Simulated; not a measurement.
# GaP: O on a P site, part 2 of 4

What does O on a P site do to the electrons of GaP? The defect is relaxed in a supercell and its densities are compared with the perfect crystal's.

DFT PBE, scalar-relativistic, plane waves, PAW. The steps go on from the part before.

## Step 3: Relaxing the defect cell

Atoms within 3.2 Å of the site are nudged at random by about 0.03 Å and given small starting moments, so that symmetry and spin can break.

input.yaml: that of step 2 with these lines changed.

```diff
@@ -6,6 +6,6 @@
   atoms:
-    - { symbol: Ga, position: [0.0, 0.0, 0.0] }
-    - { symbol: Ga, position: [0.0, 0.0, 0.333333] }
+    - { symbol: Ga, position: [0.0002854138, -0.0011791628, 0.0031224667], spin: 0.5 }
+    - { symbol: Ga, position: [-0.0029982006, 0.0002290769, 0.3366861682], spin: 0.5 }
     - { symbol: Ga, position: [0.0, 0.0, 0.666667] }
-    - { symbol: Ga, position: [0.0, 0.333333, 0.0] }
+    - { symbol: Ga, position: [-0.000142822, 0.3338784717, -0.0016708834], spin: 0.5 }
     - { symbol: Ga, position: [0.0, 0.333333, 0.333333] }
@@ -15,3 +15,3 @@
     - { symbol: Ga, position: [0.0, 0.666667, 0.666667] }
-    - { symbol: Ga, position: [0.333333, 0.0, 0.0] }
+    - { symbol: Ga, position: [0.3328676658, -0.000616723, -0.0026617856], spin: 0.5 }
     - { symbol: Ga, position: [0.333333, 0.0, 0.333333] }
@@ -33,3 +33,3 @@
     - { symbol: Ga, position: [0.666667, 0.666667, 0.666667] }
-    - { symbol: P, position: [0.083333, 0.083333, 0.083333] }
+    - { symbol: O, position: [0.0822251569, 0.0808168356, 0.0846244713], spin: 0.5 }
     - { symbol: P, position: [0.083333, 0.083333, 0.416667] }
@@ -60,2 +60,4 @@
     - { symbol: P, position: [0.75, 0.75, 0.75] }
+magnetization:
+  spin_polarized: true
 basis:
@@ -73,5 +75,10 @@
   stress: false
-  eigenvalues: true
+  eigenvalues: false
   bader: false
-  write_density: true
+  write_density: false
   volumetric_format: npy
+  populations: true
+relax:
+  adjacent_minimum: "off"
+  max_steps: 25
+  f_tol: 0.05
```

On the command line:

```console
$ dft run input.yaml --threads 8 --pin off --max-ram 16384MiB --backend cpu --events-out ev --progress --plain --runs-dir out
```

The log of the run:

```text
settings of this run that can trade accuracy for cost: output.eigenvalues: false. Do not mix this run's numbers with those of runs without the same settings; the input reference describes each key
Warning: RAYON_NUM_THREADS=8 ignored (pool sized by the plan → 8); use --threads N
Engine: dft, x86_64-unknown-linux-gnu
[... 2 set-up lines as earlier in the session ...]
Pseudopotential: O, paw, valence charge 6, recommended cutoff 420 eV (normal), O.paw
[... 2 set-up lines as earlier in the session ...]
  parameter kappa = 0.804
  parameter beta = 0.06672455060314922
  exchange = pbe_x(kappa = kappa, mu = beta*pi^2/3)
  correlation = pbe_c(beta = beta)
Crystal: 54 atoms, lattice volume = 1092.981 Å³
Basis set: ecut = 420 eV, 21331 PW (Γ), exchange–correlation on 160×160×160 points (8 copies of the dense FFT grid, shifted against one another)
Bands: 299, of which v1, the nominal top of the filled ones, is band 244 counted from 1 (243 counted from 0)
Symmetry: 1 space group operations
Space group: P1 (ITA 1), of the structure as read, at distance tolerance 1.0e-4 Å
Magnetic group: BNS 1.1 (UNI 1), of the structure as read, at distance tolerance 1.0e-4 Å
k-points: 1
Non-local potential: Ga, projectors of the file, l = 0: 2, l = 1: 2, l = 2: 3, l = 3: 1
Non-local potential: O, projectors of the file, l = 0: 2, l = 1: 2, l = 2: 1
Non-local potential: P, projectors of the file, l = 0: 2, l = 1: 2, l = 2: 2
PAW form: soft (Blöchl's): semilocal exchange-correlation on the pseudo side does not see the compensation charge
PAW one-centre angular grid: Ga, 590 points (default); XC on 64 Gauss nodes
PAW one-centre angular grid: O, 110 points (default); XC on 64 Gauss nodes
PAW one-centre angular grid: P, 110 points (default); XC on 64 Gauss nodes
Initial density: superposition of atomic densities (chi_scale 0.1, normalization cell, long waves kept (reshape's long-wave potential 0.55 eV rms))
Starting moments: Σ|m| = 2.5 μB on 5 of 54 sites
Initial wavefunctions: pseudopotential atomic-orbital guess
Functional: x = pbe(κ = 0.804, μ = 0.2195149727645171), c = pbe(β = 0.06672455060314922)
SCF iter   1: F=—  HF=-122381.510018 eV  |F-HF|=—  |Δ(HF+E_count)|=         —  Δρ=4.95e-2 (↑4.37e-2 ↓4.95e-2)  dr2=2.12e2  dr2_m=2.21e0  M=2.544 μB ∫|m|=2.631 μB  β_m=0.30  ethr=3.10e-3  ⟨swp⟩=8.0  Hψ=2457  notcnv=0
preconditioner: auto → Kerker (q_TF=auto, 2.384 Å⁻¹)  [metal: Δε(μ)=0.022 eV  Ē_g=13.271 eV  σ=0.050 eV  W_gap=0.24  n_scr=258 (ndim 8)  ℏωp=24.8 eV  f_vac=0.000  D(μ)=52.71/eV (n_scr^D=530)]
spin=Collinear: Kerker preconditioning applied to the charge; magnetization (m = ρ↑ − ρ↓) channel mixes plain (no charge-response kernel on spin).
SCF iter   2: F=—  HF=-122371.637452 eV  |F-HF|=—  |Δ(HF+E_count)|=    9.87e0  Δρ=2.90e-2 (↑2.39e-2 ↓2.90e-2)  dr2=3.04e1  dr2_m=1.21e0  M=0.935 μB ∫|m|=1.020 μB  β_m=0.30  ethr=3.10e-3  ⟨swp⟩=3.0  Hψ=1691  notcnv=0  defer=82
preconditioner: auto → Resta (q_TF=auto, 2.384 Å⁻¹)  ε∞=4.4  [insulator: Δε(μ)=0.130 eV  Ē_g=13.464 eV  σ=0.050 eV  W_gap=0.93  n_scr=258 (ndim 8)  ℏωp=24.8 eV  f_vac=0.000  D(μ)=4.12/eV (n_scr^D=14)  ε∞_Penn≈4.4]
spin=Collinear: Resta preconditioning applied to the charge; magnetization (m = ρ↑ − ρ↓) channel mixes plain (no charge-response kernel on spin).
SCF iter   3: F=—  HF=-122367.037925 eV  |F-HF|=—  |Δ(HF+E_count)|=    4.60e0  Δρ=1.72e-2 (↑1.56e-2 ↓1.72e-2)  dr2=1.20e1  dr2_m=5.92e-1  M=0.946 μB ∫|m|=1.059 μB  β_m=0.30  ethr=3.10e-3  ⟨swp⟩=3.0  Hψ=1229  notcnv=0  defer=82
SCF iter   4: F=—  HF=-122365.015901 eV  |F-HF|=—  |Δ(HF+E_count)|=    2.02e0  Δρ=1.12e-2 (↑1.12e-2 ↓8.58e-3)  dr2=4.23e0  dr2_m=2.98e-1  M=0.962 μB ∫|m|=1.088 μB  β_m=0.30  ethr=2.47e-3  ⟨swp⟩=3.0  Hψ=1231  notcnv=0  defer=82
SCF iter   5: F=—  HF=-122364.666851 eV  |F-HF|=—  |Δ(HF+E_count)|=   3.49e-1  Δρ=4.80e-3 (↑4.80e-3 ↓4.64e-3)  dr2=5.37e-1  dr2_m=1.57e-1  M=0.970 μB ∫|m|=1.100 μB  β_m=0.30  ethr=8.68e-4  ⟨swp⟩=3.0  Hψ=1096  notcnv=0  defer=82
SCF iter   6: F=—  HF=-122364.694909 eV  |F-HF|=—  |Δ(HF+E_count)|=   2.81e-2  Δρ=4.56e-3 (↑4.56e-3 ↓2.94e-3)  dr2=3.95e-1  dr2_m=8.21e-2  M=0.978 μB ∫|m|=1.116 μB  β_m=0.30  ethr=1.10e-4  ⟨swp⟩=3.5  Hψ=1269  notcnv=0  defer=82
SCF iter   7: F=—  HF=-122364.682045 eV  |F-HF|=—  |Δ(HF+E_count)|=   1.29e-2  Δρ=2.33e-3 (↑2.33e-3 ↓2.13e-3)  dr2=3.38e-2  dr2_m=4.45e-2  M=0.983 μB ∫|m|=1.128 μB  β_m=0.30  ethr=8.10e-5  ⟨swp⟩=2.5  Hψ=1035  notcnv=0  defer=82
Mixer restart at iter 7: flushing history
spin-set hold released at iteration 7 (site moments contracting): the magnetisation degrees of freedom join the quasi-Newton model from the next iteration; the mixer history was flushed
SCF iter   8: F=—  HF=-122364.689089 eV  |F-HF|=—  |Δ(HF+E_count)|=   7.04e-3  Δρ=1.66e-3 (↑1.64e-3 ↓1.66e-3)  dr2=1.79e-2  dr2_m=2.41e-2  M=0.987 μB ∫|m|=1.139 μB  β_m=0.65  ethr=6.95e-6  ⟨swp⟩=2.5  Hψ=915  notcnv=0  defer=82
SCF iter   9: F=—  HF=-122364.707534 eV  |F-HF|=—  |Δ(HF+E_count)|=   1.84e-2  Δρ=9.47e-4 (↑9.47e-4 ↓4.37e-4)  dr2=2.28e-2  dr2_m=7.61e-4  M=0.995 μB ∫|m|=1.171 μB  β_m=0.53  ethr=3.67e-6  ⟨swp⟩=2.5  Hψ=1048  notcnv=0  defer=82
SCF iter  10: F=—  HF=-122364.705171 eV  |F-HF|=—  |Δ(HF+E_count)|=   2.36e-3  Δρ=2.87e-4 (↑1.36e-4 ↓2.87e-4)  dr2=8.80e-4  dr2_m=3.30e-4  M=0.996 μB ∫|m|=1.176 μB  β_m=0.76  ethr=3.67e-6  ⟨swp⟩=3.0  Hψ=1119  notcnv=0  defer=82
SCF iter  11: F=—  HF=-122364.706108 eV  |F-HF|=—  |Δ(HF+E_count)|=   9.37e-4  Δρ=1.18e-4 (↑1.18e-4 ↓5.91e-5)  dr2=3.15e-4  dr2_m=2.69e-5  M=0.997 μB ∫|m|=1.180 μB  β_m=0.69  ethr=1.81e-7  ⟨swp⟩=3.0  Hψ=1140  notcnv=0  defer=82
SCF iter  12: F=—  HF=-122364.706107 eV  |F-HF|=—  |Δ(HF+E_count)|=   9.76e-7  Δρ=3.73e-5 (↑3.73e-5 ↓2.15e-5)  dr2=4.23e-5  dr2_m=9.74e-7  M=0.997 μB ∫|m|=1.182 μB  β_m=0.65  ethr=1.28e-8  ⟨swp⟩=3.0  Hψ=2143  notcnv=0
SCF iter  13: F=-122364.706109 eV  HF=-122364.706107 eV  |F-HF|=1.31e-6  |Δ(HF+E_count)|=   8.05e-8  Δρ=6.19e-6 (↑5.86e-6 ↓6.19e-6)  dr2=1.41e-6  dr2_m=6.64e-8  M=0.997 μB ∫|m|=1.182 μB  ethr=8.69e-9  ⟨swp⟩=4.0  Hψ=1669  notcnv=0
SCF 1 converged in 13 iterations: F = -122364.706109 eV  dr2 = 1.41e-6
relax step   1: F+E_penalty+E_count = -122364.70610854 eV  Δ(F+E_penalty+E_count) = +0.000e0 eV  max|allowed force component| = 1.034e0 eV/Å  Δτ_max = 0.0000 Å  (13 SCF iters, dr2 threshold 6.25e-5 eV, accepted)
[... 14 lines left out ...]
relax step   2: F+E_penalty+E_count = -122365.25283694 eV  Δ(F+E_penalty+E_count) = -5.467e-1 eV  max|allowed force component| = 2.198e-1 eV/Å  Δτ_max = 0.1938 Å  (7 SCF iters, dr2 threshold 6.68e-5 eV, accepted)
[... 20 lines left out ...]
relax step   4: F+E_penalty+E_count = -122365.28098813 eV  Δ(F+E_penalty+E_count) = -8.509e-8 eV  max|allowed force component| = 3.049e-2 eV/Å  Δτ_max = 0.0000 Å  (4 SCF iters, accepted)
SCF converged after 4 iterations
Magnetization: 0.9550 μB (243.9775 up, 243.0225 down)
Absolute magnetization: 1.0726 μB (∫|ρ↑−ρ↓|, with the PAW one-centre terms)
Spin contamination: 0.0080 ħ² per cell (⟨S²⟩ above its minimum at these occupations)
Per-site moments (μB) at R_I (Å): [(0.027685001156180486, 0.8860997614168663), (0.02990781165874609, 0.9012214318599118), (0.01423669244139037, 0.9745631469251034), (0.029722756975413538, 0.8995351234194728), (-0.000552796723973438, 0.9732719331962955), (-0.0005079375202414466, 0.9729808777320833), (0.014243300578166761, 0.9744508242867924), (-0.0005123163107626867, 0.9734638601005371), (0.014393250032756483, 0.9742259023967836), (0.029209229635648436, 0.8960378863309326), (-0.0005487340452559823, 0.9729764015159363), (-0.0005081686343477, 0.9729910384907037), (-0.0005475017496748779, 0.9731122678142742), (3.4587260209479e-5, 0.9728862991161323), (-0.0005178164879270113, 0.9735648079857142), (-0.0005143005020508589, 0.9735371661203701), (-0.0005135560710028687, 0.9734344254885924), (0.00023340567656706952, 0.9720704574628607), (0.014195072831467953, 0.9745544863251207), (-0.0005189308634063931, 0.9731808027890303), (0.014407035778193708, 0.9741400319987881), (-0.0005170202167965033, 0.9733970904162369), (-0.0005227846992782696, 0.9734125601237065), (0.0002299940223002104, 0.9720624452923853), (0.014352476221745552, 0.9741478546234221), (0.0002292783563611354, 0.9720629838414863), (0.00025444612672740735, 0.9722410834787376), (0.030872758709972373, 0.8860997614168663), (0.009861746251936827, 0.973505910629008), (0.009518871230120338, 0.9729808777320833), (0.009897913061263874, 0.9732719331962955), (0.0011261934223873516, 0.9729813295163481), (0.009284325111492187, 0.9735648079857142), (0.009697982298683834, 0.9734638601005371), (0.009207186627845287, 0.9734344254885924), (0.0007703519082944124, 0.9720704574628607), (0.00988939582493766, 0.9729764015159363), (0.001146229835608413, 0.9728862991161323), (0.009398287623955566, 0.9735911479701193), (0.00115522284076054, 0.972958904898623), (0.001048849180054338, 0.9731448355409763), (0.0004415852523531985, 0.9740366926533421), (0.00937348069577954, 0.9735365398174916), (0.0004416318844827898, 0.9740819614627466), (0.00044508889710044065, 0.9740174622378878), (0.009731151036722029, 0.9731808027890303), (0.00940918203355489, 0.9737179628349008), (0.0007948326009269551, 0.9720624452923853), (0.009382141722119531, 0.9734125601237065), (0.0004414514626630101, 0.9740660339905481), (0.00044471799853931164, 0.9741055479326088), (0.0007973921115323346, 0.9720629838414863), (0.00044512217084461715, 0.9740701707358712), (0.0006554932614654135, 0.9722410834787376)]
Free energy (F): -122365.280988 eV
Harris-Foulkes:  -122365.280988 eV  (|F-HF|=6.40e-10)
Internal energy: -122365.270241 eV  (E = F + TS)
E sigma→0 (E₀):  -122365.275614 eV
Entropy (-TS):   -0.010747 eV (-0.199 meV/atom)
Fermi energy:    7.116001 eV
--- Per-component energies (eV) ---
  E_band       = -1607.871871
  E_kinetic    = 5156.262460
  E_local      = -59964.338566  (includes V_loc(G=0)·N_el)
  E_nonlocal   = 12421.228544
  E_hartree    = 27704.844637
  E_xc         = -3539.027214
  E_vxc        = -3242.092915  (∫ρ·V_xc dr)
  E_paw        = -68691.871181  (= ΣΔE_a)
  E_vpaw       = -11388.621726  (= ΣTr[D̂ρ^β])
  E_aug_tail   = -0.000562  (compensation charges beyond the density's cutoff)
  E_ewald      = -35452.368359
  E_smearing   = -0.010747  (= −TS)
  E_closure    = -0.000000  (closes the sum)
  Σ components = -122365.280988   (vs F -122365.280988, Δ=0.00e0)
--- Forces (eV/Å), atoms counted from 1 ---
  atom   1  Ga    -0.02404760    -0.03049254    -0.00767083
  atom   2  Ga    -0.01501578     0.00282438     0.00675140
  atom   3  Ga    -0.00230191    -0.00155269    -0.02502491
  atom   4  Ga     0.00398351     0.00759225    -0.00235399
  atom   5  Ga    -0.00979269     0.00846838     0.00598625
  atom   6  Ga     0.00085316     0.00959227     0.01236836
  atom   7  Ga     0.00451595    -0.01783562     0.00418670
  atom   8  Ga    -0.00561453     0.00350388     0.01321858
  atom   9  Ga     0.01859007     0.00144086    -0.00219983
  atom  10  Ga     0.00940200     0.01568256     0.00726297
  atom  11  Ga     0.01483620    -0.00517273     0.00274138
  atom  12  Ga     0.01254431     0.00485444     0.01047841
  atom  13  Ga     0.00884253     0.00184675    -0.00555070
  atom  14  Ga     0.00122154     0.00024687     0.00088905
  atom  15  Ga    -0.01100930    -0.00751341    -0.01637176
  atom  16  Ga     0.01571839     0.00206531    -0.00654596
  atom  17  Ga    -0.01288882    -0.00909691    -0.00908964
  atom  18  Ga    -0.02594882     0.02684933     0.02787730
  atom  19  Ga    -0.02454680     0.00526019     0.00557773
  atom  20  Ga     0.01104252     0.00168957     0.01600480
  atom  21  Ga    -0.00116798     0.00971851     0.00037190
  atom  22  Ga     0.00599494     0.01194523    -0.00652258
  atom  23  Ga    -0.01474182    -0.00598977    -0.01185900
  atom  24  Ga     0.02681835    -0.02580768     0.02765073
  atom  25  Ga     0.00160598     0.00109522     0.01676186
  atom  26  Ga     0.02710775     0.02759855    -0.02601695
  atom  27  Ga    -0.02731311    -0.02713188    -0.02515683
  atom  28  O      0.01872186     0.01294911     0.01125926
  atom  29  P      0.00800601     0.00783740     0.00261006
  atom  30  P      0.00837320     0.00808106    -0.00534537
  atom  31  P     -0.00197611     0.00048387    -0.00146302
  atom  32  P      0.01152453    -0.01368786    -0.01443218
  atom  33  P     -0.00641119    -0.01325088     0.01074897
  atom  34  P     -0.00987904     0.00427436    -0.00933012
  atom  35  P      0.00080795    -0.00129048    -0.00115500
  atom  36  P      0.02568740    -0.02269661    -0.02156836
  atom  37  P     -0.00398412    -0.00951002    -0.00882179
  atom  38  P     -0.01841281     0.00613860    -0.01638130
  atom  39  P     -0.01331584    -0.00604175     0.01143341
  atom  40  P     -0.01435605    -0.01154418     0.01072589
  atom  41  P      0.01528663     0.00792706     0.01685217
  atom  42  P      0.00162772     0.00254977     0.00591350
  atom  43  P     -0.00736133     0.00481009    -0.00333012
  atom  44  P      0.00101559     0.00715357     0.00119490
  atom  45  P     -0.00533171    -0.00140313    -0.00051113
  atom  46  P      0.00225125    -0.00489597    -0.00406010
  atom  47  P      0.01080986    -0.00612371    -0.01305721
  atom  48  P     -0.02070919     0.02628650    -0.02266196
  atom  49  P      0.00177263    -0.00475012    -0.00367056
  atom  50  P      0.00803064     0.00120516     0.00130151
  atom  51  P     -0.00123076    -0.00596761    -0.00050166
  atom  52  P     -0.02176258    -0.02388229     0.02473552
  atom  53  P     -0.00035611     0.00044746    -0.00704091
  atom  54  P      0.02248736     0.02322059     0.02279025
  max |Σ_I F_I| component: 3.81e-6 eV/Å
--- Relaxed structure (4 steps of the walk, 4 accepted, 0 SCFs on fresh bases) ---
  F+E_penalty+E_count = -122365.28098813 eV   max|allowed force component| = 3.049e-2 eV/Å
  atoms:
    - { symbol: Ga, position: [0.00698288484579487, 0.006770646005280262, 0.007191487965351053] }
    - { symbol: Ga, position: [0.006080458681736843, 0.006300904532305527, 0.3141499869341763] }
    - { symbol: Ga, position: [0.0001370384508906606, 0.00012597063274346823, 0.666462077735632] }
    - { symbol: Ga, position: [0.0063647110924526795, 0.31369087322184064, 0.006490977354283112] }
    - { symbol: Ga, position: [0.00035496174848945183, 0.3330126351384006, 0.3330009767582469] }
    - { symbol: Ga, position: [0.0004071147516560014, 0.3327391363146939, 0.666875608582913] }
    - { symbol: Ga, position: [0.00011605766985939292, 0.6665724127550972, 0.00018408694342814114] }
    - { symbol: Ga, position: [0.0003985554789966983, 0.6666172645613809, 0.33315877762891705] }
    - { symbol: Ga, position: [-2.668586968346265e-6, 0.6663827146716161, 0.6667691313052893] }
    - { symbol: Ga, position: [0.31314985991308175, 0.006514137116267582, 0.006493574451720219] }
    - { symbol: Ga, position: [0.33308657010718407, 0.00038961547562693655, 0.3328143106208196] }
    - { symbol: Ga, position: [0.3328004793257744, 0.00043509623301205, 0.6667349703813107] }
    - { symbol: Ga, position: [0.3330325329808136, 0.3328889505778331, 0.0005383473246362014] }
    - { symbol: Ga, position: [0.3333023953497723, 0.3332572990037979, 0.3333921732877622] }
    - { symbol: Ga, position: [0.3329686602501611, 0.3330188149689119, 0.6669894813315778] }
    - { symbol: Ga, position: [0.3330423280026088, 0.666679114370125, 0.0005428770815160688] }
    - { symbol: Ga, position: [0.3329330021566619, 0.6667919708953135, 0.3332217290887572] }
    - { symbol: Ga, position: [0.33312372531480827, 0.6666710290530993, 0.6667961354934618] }
    - { symbol: Ga, position: [0.6664932945315332, 0.00017549096139285458, 0.00016340419863453137] }
    - { symbol: Ga, position: [0.6666812937553431, 0.00037946667813493207, 0.3329556401629255] }
    - { symbol: Ga, position: [0.6663903741493216, 1.9814448997512724e-5, 0.6667565685048715] }
    - { symbol: Ga, position: [0.6667737037329546, 0.3329795875810757, 0.0005232327448951857] }
    - { symbol: Ga, position: [0.6667309761189173, 0.33310944249860697, 0.33314355927777817] }
    - { symbol: Ga, position: [0.6666376955605406, 0.3331563023947031, 0.6667850295378441] }
    - { symbol: Ga, position: [0.666420888129815, 0.666636517680447, 0.00018100716778912673] }
    - { symbol: Ga, position: [0.6666526755819226, 0.6666845982805412, 0.33324143134009565] }
    - { symbol: Ga, position: [0.6666137819614029, 0.6666482250427839, 0.6667847546696027] }
    - { symbol: O, position: [0.08305809645863667, 0.08270165686919563, 0.08272707335735528] }
    - { symbol: P, position: [0.08310287131379827, 0.08307224569651182, 0.4126803989355946] }
    - { symbol: P, position: [0.08299306100520189, 0.08293180280798886, 0.754311766638569] }
    - { symbol: P, position: [0.08309138419079751, 0.41286042787376975, 0.08311629416946972] }
    - { symbol: P, position: [0.08344998427793524, 0.4164532516958128, 0.41668298378966406] }
    - { symbol: P, position: [0.08301098699814236, 0.4127116769250857, 0.7543578872800225] }
    - { symbol: P, position: [0.0830951969789388, 0.754272296348641, 0.083232255510443] }
    - { symbol: P, position: [0.08300346285716953, 0.7539446054344286, 0.4131947333143554] }
    - { symbol: P, position: [0.08350520578976273, 0.7498615491683838, 0.7499543542848826] }
    - { symbol: P, position: [0.41286391855664406, 0.08304896310064092, 0.08300725019584737] }
    - { symbol: P, position: [0.4165402024983834, 0.08342929689609938, 0.416596970658495] }
    - { symbol: P, position: [0.4126674882825533, 0.08305359810798293, 0.7543041856620967] }
    - { symbol: P, position: [0.416593054495031, 0.41653398725369345, 0.08354549910137632] }
    - { symbol: P, position: [0.4165346638526019, 0.4165163369912595, 0.41679526105158426] }
    - { symbol: P, position: [0.4165142575793693, 0.41654640492394696, 0.7501744801351105] }
    - { symbol: P, position: [0.4127662569237511, 0.7541883672646519, 0.08327042682218522] }
    - { symbol: P, position: [0.4165176120787055, 0.7500540726602614, 0.4166425742584925] }
    - { symbol: P, position: [0.4164952858737577, 0.7500533150790424, 0.7501754719504281] }
    - { symbol: P, position: [0.7543617425378464, 0.08306773132967132, 0.08310319809435313] }
    - { symbol: P, position: [0.7539758170603077, 0.08310925130018992, 0.4129956852442988] }
    - { symbol: P, position: [0.7498784105207069, 0.08353984991740071, 0.7498983413979263] }
    - { symbol: P, position: [0.7540566143260099, 0.41298341933913224, 0.08322281791525954] }
    - { symbol: P, position: [0.7500345289005755, 0.4165536261471551, 0.4166447426869796] }
    - { symbol: P, position: [0.7500479789087549, 0.41650711355155856, 0.7501722149142975] }
    - { symbol: P, position: [0.7498818697448678, 0.7499190906629424, 0.0836248273295691] }
    - { symbol: P, position: [0.7500427406894355, 0.7500356851526963, 0.4166323147518617] }
    - { symbol: P, position: [0.7498151701447923, 0.7498648448078288, 0.7500290898752491] }
--- Löwdin populations: 54 sites ---
  site symbol       q [e]    m [muB]
     0     Ga     12.7406     0.1206
     1     Ga     12.7492     0.1249
     2     Ga     12.9112     0.0378
     3     Ga     12.7483     0.1246
     4     Ga     12.9067    -0.0015
     5     Ga     12.9068    -0.0015
     6     Ga     12.9111     0.0378
     7     Ga     12.9068    -0.0015
     8     Ga     12.9115     0.0384
     9     Ga     12.7464     0.1235
    10     Ga     12.9067    -0.0016
    11     Ga     12.9069    -0.0015
    12     Ga     12.9068    -0.0016
    13     Ga     12.9038    -0.0001
    14     Ga     12.9067    -0.0014
    15     Ga     12.9069    -0.0015
    16     Ga     12.9066    -0.0014
    17     Ga     12.9041     0.0001
    18     Ga     12.9111     0.0376
    19     Ga     12.9068    -0.0015
    20     Ga     12.9112     0.0384
    21     Ga     12.9068    -0.0015
    22     Ga     12.9067    -0.0014
    23     Ga     12.9041     0.0001
    24     Ga     12.9114     0.0383
    25     Ga     12.9041     0.0001
    26     Ga     12.9041     0.0001
    27      O      6.6244     0.0678
    28      P      5.0473     0.0128
    29      P      5.0485     0.0125
    30      P      5.0474     0.0129
    31      P      5.0471     0.0019
    32      P      5.0475     0.0116
    33      P      5.0485     0.0127
    34      P      5.0474     0.0115
    35      P      5.0431    -0.0014
    36      P      5.0476     0.0130
    37      P      5.0471     0.0019
    38      P      5.0478     0.0119
    39      P      5.0471     0.0019
    40      P      5.0473     0.0017
    41      P      5.0489     0.0008
    42      P      5.0478     0.0118
    43      P      5.0489     0.0008
    44      P      5.0490     0.0008
    45      P      5.0484     0.0128
    46      P      5.0475     0.0118
    47      P      5.0431    -0.0013
    48      P      5.0475     0.0118
    49      P      5.0488     0.0008
    50      P      5.0490     0.0008
    51      P      5.0431    -0.0013
    52      P      5.0490     0.0008
    53      P      5.0430    -0.0016
  spilling = 0.002658 (of n_electrons = 487.000000)
settings of this run that can trade accuracy for cost: output.eigenvalues: false. Do not mix this run's numbers with those of runs without the same settings; the input reference describes each key
```

Wall time 10 s (8 threads of AMD EPYC 9R45 (Zen 5), shared host); peak memory 2.2 GiB.

```csv
step,energy from step 1 (eV),largest force component (eV/Å)
1,0.000,1.034
2,-0.547,0.220
3,-0.575,0.031
4,-0.575,0.030
```

(Part 2 of 4 ends here.)
